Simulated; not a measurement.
# KCl3: a listed cell, distorted in several ways

A set of self-consistent runs on KCl3 under further strains and shifts, distortions that keep the symmetry, other functionals, to map its energy surface near the listed cell.

Method: DFT PBEsol, scalar-relativistic, plane waves, PAW.

## (1) The structure to begin with

Symmetry: I4/mmm, No. 139, tetragonal system. Conventional cell: a = 4.095 Å, b = 4.095 Å, c = 14.174 Å, α = 90.00°, β = 90.00°, γ = 90.00°. K (site symmetry 4/mmm) has 4 Cl at 2.90 Å as nearest neighbours. Cl (site symmetry -4m2) has 4 Cl at 2.90 Å as nearest neighbours. Around Cl (site symmetry 4/mmm) lie 4 K at 2.90 Å.

Structure file:

```xyz
4
Lattice="-2.0473 2.0473 7.0870 2.0473 -2.0473 7.0870 2.0473 2.0473 -7.0870" Properties=species:S:1:pos:R:3 pbc="T T T"
K     0.0000    0.0000    0.0000
Cl    0.0000    2.0473    3.5435
Cl    2.0473    0.0000    3.5435
Cl    0.0000    0.0000    7.0870
```

The structure comes from the Materials Project (structure only).

## (2) Another functional, on a distorted cell: r2SCAN

The change: strain xx, yy, zz, yz, xz, xy = -0.2, -0.2, -0.2, +0.0, +0.0, +0.0 %.

Contents of input.yaml:

```yaml
crystal:
  lattice:
    - [-2.0429262448, 2.0429262448, 7.0717260296]
    - [2.0429262448, -2.0429262448, 7.0717260296]
    - [2.0429262448, 2.0429262448, -7.0717260296]
  atoms:
    - { symbol: K, position: [0.0, 0.0, 0.0] }
    - { symbol: Cl, position: [0.75, 0.25, 0.5] }
    - { symbol: Cl, position: [0.25, 0.75, 0.5] }
    - { symbol: Cl, position: [0.5, 0.5, 0.0] }
basis:
  ecutwfc: 500
kpoints:
  mp_grid: { grid: [14, 14, 14] }
hamiltonian:
  xc: r2scan
scf:
  occupations: { method: gaussian, width: 0.1 }
output:
  forces: true
  stress: true
  eigenvalues: true
  populations: true
```

Started as:

```console
$ dft run input.yaml --threads 1 --pin off --max-ram 1331MiB --backend cpu --events-out ev --progress --plain --runs-dir out
```

What it wrote (excerpt; [...] marks lines left out):

```text
Warning: RAYON_NUM_THREADS=1 ignored (pool sized by the plan → 1); use --threads N
[...]
Pseudopotentials: kind: paw
Pseudopotential: K, paw, valence charge 9, recommended cutoff 500 eV (meta_gga), K.paw
Pseudopotential: Cl, paw, valence charge 7, recommended cutoff 500 eV (meta_gga), Cl.paw
Functional definition: r2SCAN
[...]
Crystal: 4 atoms, lattice volume = 118.057 Å³
Basis set: ecut = 500 eV, 3049 PW (Γ), FFT grids on a1+a3, a2+a3, a3, exchange–correlation on 120×120×240 points (64 copies of the dense FFT grid, shifted against one another)
Bands: 19, of which v1, the nominal top of the filled ones, is band 15 counted from 1 (14 counted from 0)
Symmetry: 16 space group operations
Space group: I4/mmm (ITA 139), of the structure as read, at distance tolerance 4.9e-5 Å
k-points: 244 of 2744
[...]
SCF iter   1: F=—  HF=-4796.163460 eV  |F-HF|=—  |Δ(HF+E_count)|=         —  Δρ=8.52e-3  dr2=2.58e-1  dr2_τ=2.35e-2  ethr=1.77e-3  ⟨swp⟩=7.0  Hψ=24469  notcnv=0
[...]
SCF iter   9: F=-4796.155088 eV  HF=-4796.155088 eV  |F-HF|=1.64e-8  |Δ(HF+E_count)|=   3.87e-8  Δρ=2.07e-6  dr2=1.86e-8  dr2_τ=4.40e-10  ethr=3.33e-10  ⟨swp⟩=3.0  Hψ=14890  notcnv=0
[...]
SCF converged after 9 iterations
Free energy (F): -4796.155088 eV
[...]
E sigma→0 (E₀):  -4796.143174 eV
Entropy (-TS):   -0.023829 eV (-5.957 meV/atom)
Fermi energy:    0.366136 eV
[...]
--- Forces (eV/Å), atoms counted from 1 ---
  atom   1  K      0.00000000    -0.00000000    -0.00000000
  atom   2  Cl    -0.00000000     0.00000000    -0.00000000
  atom   3  Cl     0.00000000     0.00000000     0.00000000
  atom   4  Cl     0.00000000     0.00000000    -0.00000000
[...]
--- Stress (GPa, compression-positive) ---
       -0.853629       0.000000       0.000000
        0.000000      -0.853629       0.000000
        0.000000       0.000000      -0.637278
  P = ⅓ Tr σ = -0.7815 GPa (-7.815 kbar)
--- Band table (eV; the first three rows and the last of 244) ---
  k-point 0: bands = ["-27.6983", "-15.0172", "-12.9559", "-12.3737", "-10.5258", "-10.4065", "-10.4065", "-2.8029", "-2.8029", "-2.2659", "-0.2564", "0.2835", "0.3732", "0.3732", "0.8044", "0.8044", "6.8904", "8.1501", "8.6763"]
[...]
--- Löwdin populations: 4 sites ---
  site symbol       q [e]
     0      K      8.2181
     1     Cl      7.0318
     2     Cl      7.0318
     3     Cl      7.6439
  spilling = 0.002479 (of n_electrons = 30.000000)
```

Run time: 69 s. Hardware: 1 thread of an x86-64 CPU, shared host; peak memory 0.96 GiB.

Per atom:

```
atom  Löwdin electrons
  K1              8.22
 Cl2              7.03
 Cl3              7.03
 Cl4              7.64
```

## (3) A change within the space group

The change: strain xx, yy, zz, yz, xz, xy = -0.8, -0.8, +2.2, +0.0, +0.0, +0.0 %.

Contents of input.yaml:

```yaml
crystal:
  lattice:
    - [-2.0306422768, 2.0306422768, 7.2418131416]
    - [2.0306422768, -2.0306422768, 7.2418131416]
    - [2.0306422768, 2.0306422768, -7.2418131416]
  atoms:
    - { symbol: K, position: [0.0, 0.0, 0.0] }
    - { symbol: Cl, position: [0.75, 0.25, 0.5] }
    - { symbol: Cl, position: [0.25, 0.75, 0.5] }
    - { symbol: Cl, position: [0.5, 0.5, 0.0] }
basis:
  ecutwfc: 420
kpoints:
  mp_grid: { grid: [14, 14, 14] }
hamiltonian:
  xc: pbesol
scf:
  occupations: { method: gaussian, width: 0.1 }
output:
  forces: true
  stress: true
  eigenvalues: true
```

Started as:

```console
$ dft run input.yaml --threads 1 --pin off --max-ram 1331MiB --backend cpu --events-out ev --progress --plain --runs-dir out
```

What it wrote (excerpt; [...] marks lines left out):

```text
Warning: RAYON_NUM_THREADS=1 ignored (pool sized by the plan → 1); use --threads N
[...]
[... 1 set-up line as earlier in the session ...]
Pseudopotential: K, paw, valence charge 9, recommended cutoff 420 eV (normal), K.paw
Pseudopotential: Cl, paw, valence charge 7, recommended cutoff 420 eV (normal), Cl.paw
Functional definition: PBEsol
[...]
Crystal: 4 atoms, lattice volume = 119.447 Å³
Basis set: ecut = 420 eV, 2325 PW (Γ), FFT grids on a1+a3, a2+a3, a3, exchange–correlation on 60×60×108 points (8 copies of the dense FFT grid, shifted against one another)
Bands: 19, of which v1, the nominal top of the filled ones, is band 15 counted from 1 (14 counted from 0)
[... 2 set-up lines as earlier in the session ...]
k-points: 244 of 2744
[...]
SCF converged after 7 iterations
Free energy (F): -4701.022662 eV
[...]
E sigma→0 (E₀):  -4701.011661 eV
Entropy (-TS):   -0.022002 eV (-5.501 meV/atom)
Fermi energy:    0.600860 eV
[...]
--- Forces (eV/Å), atoms counted from 1 ---
  atom   1  K      0.00000000     0.00000000     0.00000000
  atom   2  Cl     0.00000000    -0.00000000     0.00000000
  atom   3  Cl     0.00000000    -0.00000000     0.00000000
  atom   4  Cl    -0.00000000     0.00000000     0.00000000
[...]
--- Stress (GPa, compression-positive) ---
       -1.782933       0.000000      -0.000000
        0.000000      -1.782933       0.000000
        0.000000       0.000000      -0.353598
  P = ⅓ Tr σ = -1.3065 GPa (-13.065 kbar)
--- Band table (eV; the first three rows and the last of 244) ---
  k-point 0: bands = ["-26.2728", "-14.1389", "-12.0662", "-11.5683", "-9.9156", "-9.8379", "-9.8379", "-2.5336", "-2.5336", "-1.9406", "0.0991", "0.4897", "0.6217", "0.6217", "1.0541", "1.0541", "6.3212", "7.6160", "8.1651"]
[...]
```

It took 22 s on 1 thread of an x86-64 CPU, shared host; peak memory 0.72 GiB.

## (4) A change within the space group

The change: strain xx, yy, zz, yz, xz, xy = +5.9, +5.9, +2.9, +0.0, +0.0, +0.0 %.

Changes to input.yaml since step 3:

```diff
@@ -2,5 +2,5 @@
   lattice:
-    - [-2.0306422768, 2.0306422768, 7.2418131416]
-    - [2.0306422768, -2.0306422768, 7.2418131416]
-    - [2.0306422768, 2.0306422768, -7.2418131416]
+    - [-2.1674242605, 2.1674242605, 7.2900753596]
+    - [2.1674242605, -2.1674242605, 7.2900753596]
+    - [2.1674242605, 2.1674242605, -7.2900753596]
   atoms:
```

Started as:

```console
$ dft run input.yaml --threads 1 --pin off --max-ram 1331MiB --backend cpu --events-out ev --progress --plain --runs-dir out
```

What it wrote (excerpt; [...] marks lines left out):

```text
Warning: RAYON_NUM_THREADS=1 ignored (pool sized by the plan → 1); use --threads N
[...]
[... 4 set-up lines as earlier in the session ...]
[...]
Crystal: 4 atoms, lattice volume = 136.987 Å³
Basis set: ecut = 420 eV, 2689 PW (Γ), FFT grids on a1+a3, a2+a3, a3, exchange–correlation on 60×60×108 points (8 copies of the dense FFT grid, shifted against one another)
Bands: 19, of which v1, the nominal top of the filled ones, is band 15 counted from 1 (14 counted from 0)
[... 1 set-up line as earlier in the session ...]
Space group: I4/mmm (ITA 139), of the structure as read, at distance tolerance 5.2e-5 Å
k-points: 244 of 2744
[...]
SCF converged after 7 iterations
Free energy (F): -4700.680768 eV
[...]
E sigma→0 (E₀):  -4700.662638 eV
Entropy (-TS):   -0.036260 eV (-9.065 meV/atom)
Fermi energy:    -0.501910 eV
[...]
--- Forces (eV/Å), atoms counted from 1 ---
  atom   1  K     -0.00000000    -0.00000000     0.00000000
  atom   2  Cl    -0.00000000     0.00000000    -0.00000000
  atom   3  Cl     0.00000000     0.00000000     0.00000000
  atom   4  Cl     0.00000000     0.00000000     0.00000000
[...]
--- Stress (GPa, compression-positive) ---
       -4.176380       0.000000      -0.000000
        0.000000      -4.176380       0.000000
       -0.000000       0.000000      -0.750922
  P = ⅓ Tr σ = -3.0346 GPa (-30.346 kbar)
--- Band table (eV; the first three rows and the last of 244) ---
  k-point 0: bands = ["-27.6818", "-14.4154", "-13.0956", "-12.5570", "-11.2885", "-11.2103", "-11.2103", "-2.8718", "-2.8718", "-2.3862", "-0.8946", "-0.5650", "-0.5650", "-0.5434", "-0.2137", "-0.2137", "5.0861", "6.7810", "7.6665"]
[...]
```

Run time: 26 s. Hardware: 1 thread of an x86-64 CPU, shared host; peak memory 0.76 GiB.

## (5) A change within the space group

What differs from the listed cell: strain xx, yy, zz, yz, xz, xy = +0.7, +0.7, +3.7, +0.0, +0.0, +0.0 %.

Changes to input.yaml since step 4:

```diff
@@ -2,5 +2,5 @@
   lattice:
-    - [-2.1674242605, 2.1674242605, 7.2900753596]
-    - [2.1674242605, -2.1674242605, 7.2900753596]
-    - [2.1674242605, 2.1674242605, -7.2900753596]
+    - [-2.0622939677, 2.0622939677, 7.3513775895]
+    - [2.0622939677, -2.0622939677, 7.3513775895]
+    - [2.0622939677, 2.0622939677, -7.3513775895]
   atoms:
```

Started as:

```console
$ dft run input.yaml --threads 1 --pin off --max-ram 1331MiB --backend cpu --events-out ev --progress --plain --runs-dir out
```

What it wrote (excerpt; [...] marks lines left out):

```text
Warning: RAYON_NUM_THREADS=1 ignored (pool sized by the plan → 1); use --threads N
[...]
[... 4 set-up lines as earlier in the session ...]
[...]
Crystal: 4 atoms, lattice volume = 125.063 Å³
Basis set: ecut = 420 eV, 2453 PW (Γ), FFT grids on a1+a3, a2+a3, a3, exchange–correlation on 60×60×108 points (8 copies of the dense FFT grid, shifted against one another)
Bands: 19, of which v1, the nominal top of the filled ones, is band 15 counted from 1 (14 counted from 0)
[... 1 set-up line as earlier in the session ...]
Space group: I4/mmm (ITA 139), of the structure as read, at distance tolerance 5.0e-5 Å
k-points: 244 of 2744
[...]
SCF converged after 8 iterations
Free energy (F): -4700.965180 eV
[...]
E sigma→0 (E₀):  -4700.952302 eV
Entropy (-TS):   -0.025756 eV (-6.439 meV/atom)
Fermi energy:    0.219156 eV
[...]
--- Forces (eV/Å), atoms counted from 1 ---
  atom   1  K     -0.00000000    -0.00000000     0.00000000
  atom   2  Cl    -0.00000000    -0.00000000    -0.00000000
  atom   3  Cl     0.00000000    -0.00000000     0.00000000
  atom   4  Cl     0.00000000     0.00000000     0.00000000
[...]
--- Stress (GPa, compression-positive) ---
       -2.649401       0.000000       0.000000
        0.000000      -2.649401       0.000000
        0.000000       0.000000      -0.447195
  P = ⅓ Tr σ = -1.9153 GPa (-19.153 kbar)
--- Band table (eV; the first three rows and the last of 244) ---
  k-point 0: bands = ["-26.7225", "-14.2957", "-12.4290", "-11.9078", "-10.3564", "-10.2764", "-10.2764", "-2.7126", "-2.7126", "-2.1278", "-0.2450", "0.1193", "0.2232", "0.2232", "0.6316", "0.6316", "5.8958", "7.3057", "7.9584"]
[...]
```

Run time: 24 s. Hardware: 1 thread of an x86-64 CPU, shared host; peak memory 0.73 GiB.

## (6) Results

| step | case | energy (meV/atom) | pressure (GPa) | largest force (eV/Å) | gap on the mesh (eV) |
| --- | --- | --- | --- | --- | --- |
| 2 | another functional, on a distorted cell: r2SCAN | n/a | -0.8 | 0.00 | 0.00 |
| 3 | a change within the space group | +0.0 | -1.3 | 0.00 | 0.00 |
| 4 | a change within the space group | +87.3 | -3.0 | 0.00 | 0.00 |
| 5 | a change within the space group | +14.8 | -1.9 | 0.00 | 0.00 |

Energies are counted from step 3, with the smearing taken to zero. Other atoms or functionals have another zero of energy (n/a). A gap of 0.00 means none on the mesh at this level.

What this shows: The distorted cells of the listed formula and level show no gap on the mesh. The final runs have no spin polarisation, so no magnetic state was tried and one may lie lower.
